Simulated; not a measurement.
**TaSiH4: one candidate of a structure search**

Aim: relax a trial structure of TaSiH4 and see where it ends.

Computed with an electronic-structure code (DFT PBE, scalar-relativistic, plane waves, PAW, unless a step's input says otherwise).

### 1 The starting structure

It takes space group Pmmm (No. 47, orthorhombic). The conventional cell has a = 3.079 Å, b = 3.437 Å, c = 5.334 Å, α = 90.00°, β = 90.00°, γ = 90.00°. Ta (site symmetry mmm) is surrounded by 12 H at 2.48 Å. Si (site symmetry mmm) is surrounded by 12 H at 2.47 Å. H (site symmetry mm2) has 3 H at 1.78 to 1.80 Å and 2 Si at 2.47 Å and 4 Ta at 2.48 Å as nearest neighbours. H (site symmetry mm2) has 3 H at 1.76 to 1.78 Å and 4 Si at 2.47 Å and 2 Ta at 2.48 Å as nearest neighbours.

Structure file:

```cif
data_structure
_symmetry_space_group_name_H-M 'Pmmm'
_symmetry_Int_Tables_number 47
_cell_length_a 3.0786
_cell_length_b 3.4373
_cell_length_c 5.3336
_cell_angle_alpha 90.000
_cell_angle_beta 90.000
_cell_angle_gamma 90.000
_cell_volume 56.44
loop_
_atom_site_label
_atom_site_type_symbol
_atom_site_symmetry_multiplicity
_atom_site_Wyckoff_symbol
_atom_site_fract_x
_atom_site_fract_y
_atom_site_fract_z
_atom_site_occupancy
Ta1 Ta 1 d 0.50000 0.00000 0.50000 1
Si1 Si 1 a 0.00000 0.00000 0.00000 1
H1 H 2 r 0.00000 0.50000 0.66842 1
H2 H 2 t 0.50000 0.50000 0.16513 1
```

The cell is invented: species swapped into a database cell of HfZrB4 (Pmmm, No. 47), with Ta on the Zr sites, Si on the Hf sites and H on the B sites. Lengths come from tabulated atomic sizes and are only a guess.

### 2 A first look at the guess

Input file input.yaml:

```yaml
crystal:
  lattice:
    - [3.07860245, 0.0, 0.0]
    - [0.0, 3.43731165, 0.0]
    - [0.0, 0.0, 5.33359576]
  atoms:
    - { symbol: Ta, position: [0.5, 0.0, 0.5] }
    - { symbol: Si, position: [0.0, 0.0, 0.0] }
    - { symbol: H, position: [0.0, 0.5, 0.66841513] }
    - { symbol: H, position: [0.5, 0.5, 0.16513485] }
    - { symbol: H, position: [0.5, 0.5, 0.83486515] }
    - { symbol: H, position: [0.0, 0.5, 0.33158487] }
basis:
  ecutwfc: 420
kpoints:
  mp_grid: { grid: [6, 6, 4] }
hamiltonian:
  xc: pbe
scf:
  occupations: { method: gaussian, width: 0.1 }
  lower_state_search: "off"
output:
  forces: true
  stress: true
  eigenvalues: true
```

Command:

```bash
dft run input.yaml --threads 1 --pin off --max-ram 2560MiB --backend cpu --events-out ev --progress --plain --runs-dir out
```

Log, shortened:

```text
Warning: RAYON_NUM_THREADS=1 ignored (pool sized by the plan → 1); use --threads N
[...]
Pseudopotentials: kind: paw
Pseudopotential: Ta, paw, valence charge 13, recommended cutoff 420 eV (normal), Ta.paw
Pseudopotential: Si, paw, valence charge 4, recommended cutoff 420 eV (normal), Si.paw
Pseudopotential: H, paw, valence charge 1, recommended cutoff 420 eV (normal), H.paw
Functional definition: PBE
[...]
Crystal: 6 atoms, lattice volume = 56.441 Å³
Basis set: ecut = 420 eV, 1121 PW (Γ), exchange–correlation on 48×48×72 points (8 copies of the dense FFT grid, shifted against one another)
Bands: 17, of which v1, the nominal top of the filled ones, is band 11 counted from 1 (10 counted from 0)
Symmetry: 8 space group operations
Space group: Pmmm (ITA 47), of the structure as read, at distance tolerance 3.8e-5 Å
k-points: 48 of 144
[...]
SCF iter   1: F=—  HF=-10626.437218 eV  |F-HF|=—  |Δ(HF+E_count)|=         —  Δρ=7.56e-3  dr2=1.12e-1  ethr=1.77e-3  ⟨swp⟩=5.2  Hψ=4261  notcnv=0
[...]
SCF iter   6: F=-10626.423476 eV  HF=-10626.423476 eV  |F-HF|=6.05e-9  |Δ(HF+E_count)|=   1.89e-8  Δρ=4.96e-6  dr2=1.47e-8  ethr=4.76e-10  ⟨swp⟩=8.3  Hψ=3733  notcnv=0
[...]
SCF converged after 6 iterations
Free energy (F): -10626.423476 eV
[...]
E sigma→0 (E₀):  -10626.412367 eV
Entropy (-TS):   -0.022218 eV (-3.703 meV/atom)
Fermi energy:    9.201126 eV
[...]
--- Forces (eV/Å), atoms counted from 1 ---
  atom   1  Ta    -0.00000000     0.00000000     0.00000000
  atom   2  Si     0.00000000     0.00000000     0.00000000
  atom   3  H      0.00000000     0.00000000    -0.59033342
  atom   4  H      0.00000000     0.00000000     0.71186869
  atom   5  H      0.00000000     0.00000000    -0.71186869
  atom   6  H      0.00000000     0.00000000     0.59033342
[...]
--- Stress (GPa, compression-positive) ---
      -22.897652       0.000000       0.000000
        0.000000     -27.069525       0.000000
        0.000000       0.000000     -23.600226
  P = ⅓ Tr σ = -24.5225 GPa (-245.225 kbar)
--- Band table (eV; the first three rows and the last of 48) ---
  k-point 0: bands = ["-59.8146", "-26.2446", "-26.1948", "-25.9552", "-2.4570", "2.6926", "2.7095", "6.3348", "9.7018", "10.2139", "10.5766", "10.5883", "10.7257", "11.6998", "12.2761", "13.0173", "13.3323"]
[...]
```

Wall time 2 s (1 thread of Arm Neoverse V2, shared host); peak memory 0.33 GiB.

The probe gives pressure -24.5 GPa, largest force 0.71 eV/Å, gap on this mesh none (metal). A cheap, loose relaxation comes first.

### 3 Rough relaxation on the coarse mesh

input.yaml, as its differences from that of step 2:

```diff
@@ -25 +25,6 @@
   eigenvalues: true
+relax:
+  adjacent_minimum: "off"
+  f_tol: 0.04
+  max_steps: 70
+  cell: { stress_tol: 0.4 }
```

Command:

```bash
dft run input.yaml --threads 1 --pin off --max-ram 2560MiB --backend cpu --events-out ev --progress --plain --runs-dir out
```

Log:

```text
Warning: RAYON_NUM_THREADS=1 ignored (pool sized by the plan → 1); use --threads N
Engine: dft, aarch64-unknown-linux-gnu
[... 5 set-up lines as earlier in the session ...]
  parameter kappa = 0.804
  parameter beta = 0.06672455060314922
  exchange = pbe_x(kappa = kappa, mu = beta*pi^2/3)
  correlation = pbe_c(beta = beta)
Crystal: 6 atoms, lattice volume = 56.441 Å³
Basis set: ecut = 420 eV, 1121 PW (Γ), exchange–correlation on 48×48×72 points (8 copies of the dense FFT grid, shifted against one another)
Bands: 17, of which v1, the nominal top of the filled ones, is band 11 counted from 1 (10 counted from 0)
[... 2 set-up lines as earlier in the session ...]
k-points: 48 of 144
Non-local potential: Ta, projectors of the file, l = 0: 3, l = 1: 2, l = 2: 2, l = 3: 1
Non-local potential: Si, projectors of the file, l = 0: 2, l = 1: 2, l = 2: 2
Non-local potential: H, projectors of the file, l = 0: 2, l = 1: 1
PAW form: soft (Blöchl's): semilocal exchange-correlation on the pseudo side does not see the compensation charge
PAW one-centre angular grid: Ta, 590 points (default); XC on 64 Gauss nodes
PAW one-centre angular grid: Si, 110 points (default); XC on 64 Gauss nodes
PAW one-centre angular grid: H, 110 points (default); XC on 64 Gauss nodes
Initial density: superposition of atomic densities (neutral atoms: chi_scale 0, normalization atom), corrected by the library's trained network
Initial wavefunctions: pseudopotential atomic-orbital guess
Functional: x = pbe(κ = 0.804, μ = 0.2195149727645171), c = pbe(β = 0.06672455060314922)
SCF iter   1: F=—  HF=-10626.437218 eV  |F-HF|=—  |Δ(HF+E_count)|=         —  Δρ=7.56e-3  dr2=1.12e-1  ethr=1.77e-3  ⟨swp⟩=5.2  Hψ=4261  notcnv=0
preconditioner: auto → Kerker (q_TF=auto, 2.314 Å⁻¹)  [metal: Δε(μ)=0.007 eV  Ē_g=6.933 eV  σ=0.100 eV  W_gap=0.04  n_scr=10 (ndim 8)  ℏωp=17.8 eV  f_vac=0.000  D(μ)=3.92/eV (n_scr^D=38)]
SCF iter   2: F=—  HF=-10626.427671 eV  |F-HF|=—  |Δ(HF+E_count)|=   9.55e-3  Δρ=4.09e-3  dr2=3.42e-2  ethr=5.32e-4  ⟨swp⟩=1.0  Hψ=1200  notcnv=0
SCF iter   3: F=—  HF=-10626.423509 eV  |F-HF|=—  |Δ(HF+E_count)|=   4.16e-3  Δρ=6.60e-4  dr2=2.25e-4  ethr=1.63e-4  ⟨swp⟩=1.4  Hψ=791  notcnv=0
SCF iter   4: F=—  HF=-10626.423450 eV  |F-HF|=—  |Δ(HF+E_count)|=   5.88e-5  Δρ=1.46e-4  dr2=3.89e-5  ethr=1.07e-6  ⟨swp⟩=2.1  Hψ=1049  notcnv=0
SCF iter   5: F=—  HF=-10626.423476 eV  |F-HF|=—  |Δ(HF+E_count)|=   2.65e-5  Δρ=2.83e-5  dr2=3.72e-7  ethr=1.85e-7  ⟨swp⟩=1.8  Hψ=887  notcnv=0
SCF iter   6: F=-10626.423476 eV  HF=-10626.423476 eV  |F-HF|=6.04e-9  |Δ(HF+E_count)|=   1.90e-8  Δρ=4.96e-6  dr2=1.46e-8  ethr=4.76e-10  ⟨swp⟩=8.3  Hψ=3733  notcnv=0
SCF 1 converged in 6 iterations: F = -10626.423476 eV  dr2 = 1.46e-8
relax step   1: F+E_penalty+E_count = -10626.42347624 eV  Δ(F+E_penalty+E_count) = +0.000e0 eV  max|allowed force component| = 7.119e-1 eV/Å  Δτ_max = 0.0000 Å  P = -24.522 GPa  Ω = 56.441 Å³  (6 SCF iters, dr2 threshold 1.00e-7 eV, accepted)
Crystal: 6 atoms, lattice volume = 49.456 Å³
Basis set: ecut = 420 eV, 947 PW (Γ), exchange–correlation on 48×48×72 points (8 copies of the dense FFT grid, shifted against one another)
Initial density: handed on by an earlier stage of this run
Initial wavefunctions: those handed on with the density
iter 1 solved again at ethr=4.39e-4 eV; its pass at ethr=3.10e-3 eV (dr2=9.22e-2 eV) is discarded
SCF iter   1: F=—  HF=-10627.518495 eV  |F-HF|=—  |Δ(HF+E_count)|=         —  Δρ=7.47e-3  dr2=9.15e-2  ethr=4.39e-4  ⟨swp⟩=1.0  Hψ=4985  notcnv=0
preconditioner: auto → Kerker (q_TF=auto, 2.365 Å⁻¹)  [metal: Δε(μ)=0.028 eV  Ē_g=7.809 eV  σ=0.100 eV  W_gap=0.16  n_scr=10 (ndim 8)  ℏωp=19.0 eV  f_vac=0.000  D(μ)=4.03/eV (n_scr^D=46)]
SCF iter   2: F=—  HF=-10627.510658 eV  |F-HF|=—  |Δ(HF+E_count)|=   7.84e-3  Δρ=4.09e-3  dr2=2.65e-2  ethr=4.36e-4  ⟨swp⟩=1.0  Hψ=816  notcnv=0
SCF iter   3: F=—  HF=-10627.507054 eV  |F-HF|=—  |Δ(HF+E_count)|=   3.60e-3  Δρ=7.06e-4  dr2=2.26e-4  ethr=1.26e-4  ⟨swp⟩=1.1  Hψ=822  notcnv=0
SCF iter   4: F=—  HF=-10627.507057 eV  |F-HF|=—  |Δ(HF+E_count)|=   2.95e-6  Δρ=1.04e-4  dr2=9.40e-6  ethr=1.08e-6  ⟨swp⟩=2.1  Hψ=1063  notcnv=0
iter 5 did not close the SCF: its close was put off for the readings that it lacked (scf_convergence_deferred on its scf_iter line)
SCF iter   5: F=-10627.507056 eV  HF=-10627.507056 eV  |F-HF|=1.83e-8  |Δ(HF+E_count)|=   8.11e-7  Δρ=1.83e-5  dr2=1.38e-7  ethr=4.48e-8  ⟨swp⟩=1.6  Hψ=953  notcnv=0
SCF iter   6: F=-10627.507056 eV  HF=-10627.507056 eV  |F-HF|=1.75e-9  |Δ(HF+E_count)|=   4.29e-9  Δρ=3.06e-6  dr2=4.72e-9  ethr=6.55e-10  ⟨swp⟩=2.3  Hψ=2604  notcnv=0
SCF 2 converged in 6 iterations: F = -10627.507056 eV  dr2 = 4.72e-9
relax step   2: F+E_penalty+E_count = -10627.50705617 eV  Δ(F+E_penalty+E_count) = -1.084e0 eV  max|allowed force component| = 8.070e-1 eV/Å  Δτ_max = 0.0535 Å  P = -17.313 GPa  Ω = 49.456 Å³  energy of the carried Pulay correction = +5.630e-3 eV  (6 SCF iters, dr2 threshold 6.00e-7 eV, accepted)
Crystal: 6 atoms, lattice volume = 43.582 Å³
Basis set: ecut = 420 eV, 851 PW (Γ), exchange–correlation on 48×48×72 points (8 copies of the dense FFT grid, shifted against one another)
iter 1 solved again at ethr=6.40e-4 eV; its pass at ethr=3.10e-3 eV (dr2=1.34e-1 eV) is discarded
SCF iter   1: F=—  HF=-10628.241871 eV  |F-HF|=—  |Δ(HF+E_count)|=         —  Δρ=1.19e-2  dr2=1.34e-1  ethr=6.40e-4  ⟨swp⟩=1.0  Hψ=4997  notcnv=0
preconditioner: auto → Kerker (q_TF=auto, 2.416 Å⁻¹)  [metal: Δε(μ)=0.025 eV  Ē_g=8.830 eV  σ=0.100 eV  W_gap=0.14  n_scr=10 (ndim 8)  ℏωp=20.3 eV  f_vac=0.000  D(μ)=2.75/eV (n_scr^D=36)]
SCF iter   2: F=—  HF=-10628.223869 eV  |F-HF|=—  |Δ(HF+E_count)|=   1.80e-2  Δρ=6.66e-3  dr2=2.76e-2  ethr=6.36e-4  ⟨swp⟩=1.0  Hψ=816  notcnv=0
SCF iter   3: F=—  HF=-10628.217550 eV  |F-HF|=—  |Δ(HF+E_count)|=   6.32e-3  Δρ=1.57e-3  dr2=1.89e-3  ethr=1.32e-4  ⟨swp⟩=1.2  Hψ=847  notcnv=0
SCF iter   4: F=—  HF=-10628.217243 eV  |F-HF|=—  |Δ(HF+E_count)|=   3.08e-4  Δρ=3.76e-4  dr2=6.39e-5  ethr=8.98e-6  ⟨swp⟩=1.9  Hψ=930  notcnv=0
SCF iter   5: F=—  HF=-10628.217235 eV  |F-HF|=—  |Δ(HF+E_count)|=   7.80e-6  Δρ=5.39e-5  dr2=1.16e-6  ethr=3.04e-7  ⟨swp⟩=2.2  Hψ=1080  notcnv=0
SCF iter   6: F=-10628.217235 eV  HF=-10628.217235 eV  |F-HF|=5.85e-9  |Δ(HF+E_count)|=   6.00e-8  Δρ=1.16e-5  dr2=4.05e-8  ethr=2.86e-9  ⟨swp⟩=5.2  Hψ=3484  notcnv=0
SCF 3 converged in 6 iterations: F = -10628.217235 eV  dr2 = 4.05e-8
relax step   3: F+E_penalty+E_count = -10628.21723468 eV  Δ(F+E_penalty+E_count) = -7.102e-1 eV  max|allowed force component| = 7.583e-1 eV/Å  Δτ_max = 0.1245 Å  P = -1.675 GPa  Ω = 43.582 Å³  energy of the carried Pulay correction = +1.098e-2 eV  (6 SCF iters, dr2 threshold 6.00e-7 eV, accepted)
[... from here on, the SCF cycles and remarks between the steps are left out ...]
relax step   4: F+E_penalty+E_count = -10628.54902355 eV  Δ(F+E_penalty+E_count) = -3.318e-1 eV  max|allowed force component| = 5.795e-1 eV/Å  Δτ_max = 0.1934 Å  P = +9.623 GPa  Ω = 42.118 Å³  energy of the carried Pulay correction = +1.241e-2 eV  (6 SCF iters, dr2 threshold 6.00e-7 eV, accepted)
relax step   5: F+E_penalty+E_count = -10628.66400353 eV  Δ(F+E_penalty+E_count) = -1.150e-1 eV  max|allowed force component| = 1.791e0 eV/Å  Δτ_max = 0.1955 Å  P = +9.217 GPa  Ω = 43.983 Å³  energy of the carried Pulay correction = +1.059e-2 eV  (6 SCF iters, dr2 threshold 6.00e-7 eV, accepted)
relax step   6: F+E_penalty+E_count = -10628.74291132 eV  Δ(F+E_penalty+E_count) = -7.891e-2 eV  max|allowed force component| = 5.667e-1 eV/Å  Δτ_max = 0.1167 Å  P = -1.774 GPa  Ω = 45.567 Å³  energy of the carried Pulay correction = +9.100e-3 eV  (6 SCF iters, dr2 threshold 6.00e-7 eV, accepted)
relax step   7: F+E_penalty+E_count = -10628.83258890 eV  Δ(F+E_penalty+E_count) = -8.968e-2 eV  max|allowed force component| = 3.071e-1 eV/Å  Δτ_max = 0.0348 Å  P = +0.820 GPa  Ω = 45.490 Å³  energy of the carried Pulay correction = +9.172e-3 eV  (5 SCF iters, dr2 threshold 6.00e-7 eV, accepted)
relax step   8: F+E_penalty+E_count = -10628.86683964 eV  Δ(F+E_penalty+E_count) = -3.425e-2 eV  max|allowed force component| = 6.872e-1 eV/Å  Δτ_max = 0.0450 Å  P = +2.570 GPa  Ω = 45.733 Å³  energy of the carried Pulay correction = +8.947e-3 eV  (5 SCF iters, dr2 threshold 6.00e-7 eV, accepted)
relax step   9: F+E_penalty+E_count = -10628.88643842 eV  Δ(F+E_penalty+E_count) = -1.960e-2 eV  max|allowed force component| = 4.700e-2 eV/Å  Δτ_max = 0.0257 Å  P = +0.232 GPa  Ω = 45.989 Å³  energy of the carried Pulay correction = +8.711e-3 eV  (5 SCF iters, dr2 threshold 6.00e-7 eV, accepted)
relax step  10: F+E_penalty+E_count = -10628.88837999 eV  Δ(F+E_penalty+E_count) = -1.942e-3 eV  max|allowed force component| = 3.276e-2 eV/Å  Δτ_max = 0.0243 Å  P = -0.096 GPa  Ω = 46.010 Å³  energy of the carried Pulay correction = +8.691e-3 eV  (5 SCF iters, dr2 threshold 6.00e-7 eV, accepted)
Basis set: ecut = 420 eV, 895 PW (Γ), exchange–correlation on 48×48×64 points (8 copies of the dense FFT grid, shifted against one another)
Initial wavefunctions: pseudopotential atomic-orbital guess (no wavefunctions were taken with the density)
iter 1 solved again at ethr=6.85e-8 eV; its pass at ethr=3.10e-3 eV (dr2=1.44e-5 eV) is discarded
SCF iter   1: F=—  HF=-10628.884784 eV  |F-HF|=—  |Δ(HF+E_count)|=         —  Δρ=5.43e-4  dr2=1.05e-5  ethr=6.85e-8  ⟨swp⟩=3.1  Hψ=6406  notcnv=0
preconditioner: auto → Kerker (q_TF=auto, 2.394 Å⁻¹)  [metal: Δε(μ)=0.077 eV  Ē_g=8.922 eV  σ=0.100 eV  W_gap=0.41  n_scr=10 (ndim 8)  ℏωp=19.7 eV  f_vac=0.000  D(μ)=1.88/eV (n_scr^D=14)]
SCF iter   2: F=—  HF=-10628.884901 eV  |F-HF|=—  |Δ(HF+E_count)|=   1.17e-4  Δρ=2.87e-4  dr2=2.98e-6  ethr=4.99e-8  ⟨swp⟩=2.3  Hψ=1034  notcnv=0
SCF iter   3: F=—  HF=-10628.884938 eV  |F-HF|=—  |Δ(HF+E_count)|=   3.73e-5  Δρ=5.36e-6  dr2=2.64e-9  ethr=1.83e-11  ⟨swp⟩=4.5  Hψ=3664  notcnv=0
SCF iter   4: F=-10628.884938 eV  HF=-10628.884938 eV  |F-HF|=1.86e-10  |Δ(HF+E_count)|=   2.13e-8  Δρ=8.68e-7  dr2=2.22e-10  ethr=1.26e-11  ⟨swp⟩=2.4  Hψ=2626  notcnv=0
SCF 11 converged in 4 iterations: F = -10628.884938 eV  dr2 = 2.22e-10
relax step  11: F+E_penalty+E_count = -10628.88493833 eV  Δ(F+E_penalty+E_count) = +3.442e-3 eV  max|allowed force component| = 3.129e-2 eV/Å  Δτ_max = 0.0000 Å  P = -0.106 GPa  Ω = 46.010 Å³  stress off target by 1.28e-1 GPa  SCF on the basis re-selected at this cell (its energy is not comparable with the rows above)  (4 SCF iters)
basis re-selected at this cell: Δ(F+E_penalty+E_count) = +3.442e-3 eV, ΔP = -0.010 GPa vs the last step (what re-selecting the basis moved, of the pressure what is left beyond the Pulay correction that the steps carried, after the strain that the cell walked since its last selection, with what the two solves' SCF thresholds leave and, on support functions, any second-order correction that the steps lacked; it is no measure of the basis error at this ecutwfc). The dense FFT grid was sized anew with the basis: this SCF ran on 24×24×32 points, the steps before it on 24×24×36, so part of this shift can come from that change (see relax.cell in the input reference). This SCF's stress stands 1.28e-1 GPa from its target on what of the cell is left free (relax.cell.stress_tol is 4.00e-1 GPa) and its largest allowed force component is 3.13e-2 eV/Å (relax.f_tol is 4.00e-2 eV/Å): within both
SCF converged after 4 iterations
Free energy (F): -10628.884938 eV
Harris-Foulkes:  -10628.884938 eV  (|F-HF|=1.86e-10)
Internal energy: -10628.875557 eV  (E = F + TS)
E sigma→0 (E₀):  -10628.880247 eV
Entropy (-TS):   -0.009382 eV (-1.564 meV/atom)
Fermi energy:    11.913663 eV
--- Per-component energies (eV) ---
  E_band       = -165.525033
  E_kinetic    = 461.001724
  E_local      = -948.340095  (includes V_loc(G=0)·N_el)
  E_nonlocal   = 45.355114
  E_hartree    = 346.318244
  E_xc         = -310.481730
  E_vxc        = -298.681834  (∫ρ·V_xc dr)
  E_paw        = -8910.801035  (= ΣΔE_a)
  E_vpaw       = -117.492052  (= ΣTr[D̂ρ^β])
  E_aug_tail   = -0.004542  (compensation charges beyond the density's cutoff)
  E_ewald      = -1311.923237
  E_smearing   = -0.009382  (= −TS)
  E_closure    = 0.000000  (closes the sum)
  Σ components = -10628.884938   (vs F -10628.884938, Δ=0.00e0)
--- Forces (eV/Å), atoms counted from 1 ---
  atom   1  Ta    -0.00000000     0.00000000     0.00000000
  atom   2  Si     0.00000000     0.00000000     0.00000000
  atom   3  H      0.00000000     0.00000000     0.01930032
  atom   4  H      0.00000000     0.00000000     0.03128724
  atom   5  H      0.00000000     0.00000000    -0.03128724
  atom   6  H      0.00000000     0.00000000    -0.01930032
  max |Σ_I F_I| component: 3.47e-18 eV/Å
--- Stress (GPa, compression-positive) ---
       -0.128332       0.000000       0.000000
        0.000000      -0.101162       0.000000
        0.000000       0.000000      -0.089409
  P = ⅓ Tr σ = -0.1063 GPa (-1.063 kbar)
--- Band table (eV; the first three rows and the last of 48) ---
  k-point 0: bands = ["-56.5365", "-23.0419", "-23.0394", "-22.8718", "-1.6591", "3.7667", "6.1684", "6.9712", "12.1266", "13.1971", "13.3324", "13.6582", "14.4239", "14.4264", "15.2104", "15.5621", "17.7251"]
  k-point 1: bands = ["-56.5365", "-23.0436", "-23.0417", "-22.8717", "-1.2633", "2.4752", "6.6935", "7.8502", "11.1834", "12.4249", "12.7435", "14.4377", "15.0832", "15.1290", "15.5401", "16.6211", "17.3064"]
  k-point 2: bands = ["-56.5365", "-23.0477", "-23.0416", "-22.8715", "-0.6208", "1.2793", "6.9289", "8.9143", "10.7188", "11.5225", "12.4331", "14.4518", "14.7058", "15.2227", "17.7658", "17.7833", "18.1110"]
  k-point 47: bands = ["-56.5042", "-23.3675", "-23.1802", "-22.9512", "1.3007", "4.8951", "5.6862", "8.2380", "8.4636", "9.9786", "10.5781", "11.7400", "14.8754", "15.6111", "16.5691", "16.6099", "18.2843"]
--- Relaxed structure (10 steps of the walk, 10 accepted, 1 SCFs on fresh bases) ---
  F+E_penalty+E_count = -10628.88493833 eV   max|allowed force component| = 3.129e-2 eV/Å   (the final SCF, on the basis selected at the relaxed cell)
  cell:  # Å, volume = 46.0102 Å³
    - [3.3320457480188796, 0.0, 0.0]
    - [0.0, 3.0342348687274674, 0.0]
    - [0.0, 0.0, 4.550867899682751]
  atoms:
    - { symbol: Ta, position: [0.5, -7.00376537135946e-36, 0.5] }
    - { symbol: Si, position: [-3.9628578986332735e-35, -7.00376537135946e-36, -2.6172030275408186e-19] }
    - { symbol: H, position: [-3.5718667801658585e-35, 0.5, 0.5978028064375706] }
    - { symbol: H, position: [0.5, 0.5, 0.2271799636656014] }
    - { symbol: H, position: [0.5, 0.5, 0.7728200363343989] }
    - { symbol: H, position: [-4.1094795680585537e-35, 0.5, 0.40219719356242944] }
```

It took 25 s on 1 thread of Arm Neoverse V2, shared host; peak memory 0.35 GiB.

The steps of the relaxation:

| step | energy from step 1 (eV/cell) | largest force component (eV/Å) | pressure (GPa) | volume (Å³) |
| --- | --- | --- | --- | --- |
| 1 | 0.0000 | 0.7119 | -24.52 | 56.44 |
| 2 | -1.0836 | 0.8070 | -17.31 | 49.46 |
| 3 | -1.7938 | 0.7583 | -1.67 | 43.58 |
| 4 | -2.1255 | 0.5795 | 9.62 | 42.12 |
| 5 | -2.2405 | 1.7913 | 9.22 | 43.98 |
| 6 | -2.3194 | 0.5667 | -1.77 | 45.57 |
| 7 | -2.4091 | 0.3071 | 0.82 | 45.49 |
| 8 | -2.4434 | 0.6872 | 2.57 | 45.73 |
| 9 | -2.4630 | 0.0470 | 0.23 | 45.99 |
| 10 | -2.4649 | 0.0328 | -0.10 | 46.01 |
| 11 | -2.4615 | 0.0313 | -0.11 | 46.01 |

Step 1 is the start. Step 11 repeats the geometry before it on a plane-wave basis chosen anew for that cell, so its energy need not be comparable with the rows above.

|  | before | after | change |
| --- | --- | --- | --- |
| a (Å) | 3.079 | 3.332 | +8.2 % |
| b (Å) | 3.437 | 3.034 | -11.7 % |
| c (Å) | 5.334 | 4.551 | -14.7 % |
| volume (Å³/atom) | 9.41 | 7.67 | -18.5 % |
| shortest distance (Å) | 1.762 | 0.890 | -49.5 % |
| space group (0.01 Å) | Pmmm | Pmmm | same |

The run keeps the 8 symmetry operations of the start, so it could not have lowered the symmetry.

(Continued in part 2 of 2.)
